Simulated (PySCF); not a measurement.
# Beryllium diatomic (Be₂): geometry, NMR shifts, spin-spin couplings, electronic excitations and core binding energies

Wanted: the NMR shifts, spin-spin couplings, electronic excitations and core binding energies of Beryllium diatomic (Be₂) (`[Be][Be]`), by calculation.

Computed with PySCF 2.14.0, with density-fitted response routines of our own, on a single molecule in the gas phase. Atoms count from 0, in the outputs and in this text.

## (1) The molecule as given

2 atoms, charge 0, multiplicity 1; geometry from: GFN2-xTB.

Bonds of the start (Å): Be0–Be1 2.04.

## (2) Relaxing the molecule at PBE0-D3(BJ)/def2-SVP

The job: settings as JSON, then the geometry in Å.

```
{"job": {"xc": "PBE0", "basis": "def2-SVP", "d3": "d3bj", "grid": 1, "kind": "geom"}, "charge": 0, "multiplicity": 1}
Be     1.025070    -0.007340    -0.003820
Be    -1.019560     0.009870    -0.024480
```

Launch:

```sh
$ OMP_NUM_THREADS=1 python probes_run.py task.json out
```

This one command runs all jobs of the session in turn.

**Question.** This job is followed by: GIAO PBE0/pcSseg-1 NMR shielding, non-relativistic, gas phase; B3LYP/pcJ-1 indirect spin-spin coupling, non-relativistic, gas phase; TDDFT CAM-B3LYP/def2-SVPD, vertical, gas phase, core orbitals frozen in the response; GIAO HF/pcSseg-2 NMR shielding, non-relativistic, gas phase; delta-SCF UKS SCAN, pcX-2 on the ionised atom, pcseg-1 elsewhere, spin-free X2C. What will the session give for the following? point group; rotational constants (main isotopes); shieldings of Be (PBE0/pcSseg-1, a mean where the table joins atoms); lowest singlet (CAM-B3LYP/def2-SVPD); brightest single state of those computed; lowest triplet; vertical electron affinity (ΔSCF); range of the shielding of Be0; property runs in this session.

The runs gave:

| quantity | value |
| --- | --- |
| point group | D∞h |
| rotational constants (main isotopes) | 16.93, 16.93 GHz |
| shieldings of Be (PBE0/pcSseg-1, a mean where the table joins atoms) | Be0 117.5 ppm |
| lowest singlet (CAM-B3LYP/def2-SVPD) | 2.30 eV (539 nm), f = 0.000 |
| brightest single state of those computed | state 3, 3.25 eV, f = 0.794 |
| lowest triplet | 0.75 eV |
| vertical electron affinity (ΔSCF) | 0.60 eV |
| range of the shielding of Be0 | 117 to 129 ppm |
| property runs in this session | 5, of which 1 failed and 0 gave unsound results |

What this shows: Over 5 steps the energy fell by 0.387 eV; of the close pairs, Be0–Be1 changed most, 2.045 to 2.574 Å. The first singlet state (HOMO→LUMO+1 1.00) lies at 2.30 eV and is dark; of the 10 states computed, the strongest absorption comes from states 8 to 9 together at 5.76 eV. The lowest triplet lies 1.55 eV below the lowest singlet (triplets in Tamm-Dancoff, singlets in full TDDFT). The dipole moment, 0.00 D, compares with 0.00 D measured. The shielding of Be0 (with its like atoms) runs from 117 (PBE0/pcSseg-1) to 129 ppm (HF/pcSseg-2).

**Sources of the measured values.**

From NIST CCCBDB Release 22 (SRD 101), experimental dipoles, for the gas: dipole moment 0 D.

Time and hardware: 5 of the runs behind this (PySCF; inputs of 2 atoms) took 0.11 to 1.1 s of wall time each (median 0.43 s), on one thread of Arm Neoverse V1. For example: HF/pcSseg-2 NMR shielding, 0.11 s; PBE0/pcSseg-1 NMR shielding, 0.37 s; PBE0-D3(BJ)/def2-SVP geometry optimisation, 1 s; TDDFT CAM-B3LYP/def2-SVPD, 1.1 s. This isn't a like-for-like benchmark. The hosts were shared, so the times are rough.
